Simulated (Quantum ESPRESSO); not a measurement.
Wanted: the native input for a Quantum ESPRESSO 7.5 run.

```
Task                : single point
Functional          : PBE
Potentials or basis : SSSP 1.3 efficiency PBE
Cutoff              : 816 eV
Density cutoff      : 5987 eV
k mesh              : 11 × 11 × 6
Occupations         : fermi-dirac, width 0.05 eV
Spin                : no spin polarisation
Mixing beta         : 0.5
Most SCF iterations : 120
SCF threshold       : 4e-10 Ry
```

Crystal: IrRu.

```
Ir Ru
1.0
     2.72491    0.00000    0.00000
    -1.36246    2.35984    0.00000
     0.00000    0.00000    4.33070
Ir Ru
1 1
Direct
  0.00214 0.99904 0.49284
  0.64630 0.31416 0.99428
```

The cell comes from a database or a generator and needn't be the stable form of this composition.

The cell isn't the ideal one: atoms moved at random, drawn with an rms of 0.05 Å.

The input as run:

pw.in

```
&CONTROL
  calculation = 'scf'
  prefix = 'pwscf'
  outdir = './tmp'
  pseudo_dir = './pseudo'
  tprnfor = .true.
  tstress = .true.
  disk_io = 'nowf'
/
&SYSTEM
  ibrav = 0
  nat = 2
  ntyp = 2
  ecutwfc = 60
  ecutrho = 440
  nbnd = 23
  occupations = 'smearing'
  smearing = 'fd'
  degauss = 0.00367493
/
&ELECTRONS
  conv_thr = 4d-10
  electron_maxstep = 120
  mixing_beta = 0.5
/
ATOMIC_SPECIES
Ir   192.2170 Ir_pbe_v1.2.uspp.F.UPF
Ru   101.0700 Ru_ONCV_PBE-1.0.oncvpsp.upf
CELL_PARAMETERS angstrom
   2.7249110840    0.0000000000    0.0000000000
  -1.3624555420    2.3598422218    0.0000000000
   0.0000000000    0.0000000000    4.3306976446
ATOMIC_POSITIONS crystal
Ir     0.0021400000   -0.0009610000    0.4928450000
Ru     0.6462990000    0.3141560000   -0.0057200000
K_POINTS automatic
11 11 6 0 0 0
```

Potentials or basis: SSSP 1.3 efficiency PBE.

Launch:

```bash
$ OMP_NUM_THREADS=1 pw.x -in pw.in > pw.out
```

It gave:

```json
{"Pressure": "5.0 GPa", "Largest force": "0.408 eV/Å", "Band gap on the k mesh": "none (metal or under the smearing width)"}
```

It took 3.5 min on 1 thread of Arm Neoverse V1, with other jobs on the host, peak memory 0.34 GiB.
